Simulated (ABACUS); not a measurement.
# ZrCd: single point with PBE

ZrCd:

```
CELL_PARAMETERS angstrom
3.10285 0.00000 0.00000
0.00000 3.10285 0.00000
0.00000 0.00000 9.07332
ATOMIC_POSITIONS crystal
Cd 0.49754 0.00562 0.62241
Cd 0.00147 0.50374 0.38362
Zr 0.47414 0.00651 0.12831
Zr 0.00460 0.49611 0.87378
```

The cell comes from a database or a generator and needn't be the stable form of this composition.

The cell isn't the ideal one: atoms moved at random, drawn with an rms of 0.05 Å.

| Item | Value |
| --- | --- |
| Program | ABACUS 3.10.1 |
| Task | single point |
| Functional | PBE |
| Potentials or basis | PseudoDojo NC SR 0.4.1 PBE standard |
| Cutoff | 1401 eV |
| Density cutoff | 5606 eV |
| Basis | plane waves |
| k mesh | 9 × 9 × 3 |
| Occupations | fermi-dirac, width 0.05 eV |
| Spin | no spin polarisation |
| Radial cutoff of the potentials (pseudo_rcut) | 10 bohr |
| SCF threshold on the density | 1e-08 |
| Max SCF steps | 100 |
| Eigensolver | dav |
| Mixing | broyden |
| Mixing share | 0.7 |
| Symmetry key | 1 |
| Bands | 39 |

```
Largest force          : 0.242 eV/Å
Band gap on the k mesh : none (metal or under the smearing width)
```

Forces on the atoms (eV/Å):
```
Cd   0.038 -0.048  0.037
Cd  -0.123  0.015 -0.124
Zr   0.235 -0.052 -0.030
Zr  -0.150  0.085  0.117
```

Levels at points of the mesh, in eV from the Fermi level:
```tsv
k point	band 28	band 29	band 30	band 31	band 32	band 33	band 34	band 35	band 36	band 37
(0.00, 0.00, 0.00)	-5.20	-4.28	-1.98	-1.65	-0.30	0.74	1.79	1.95	2.03	4.04
```

Run time: 6.3 min on 4 MPI ranks on AMD EPYC 7R43 64-Core Processor (Zen 3), on a shared host, peak memory 1.5 GiB a rank.
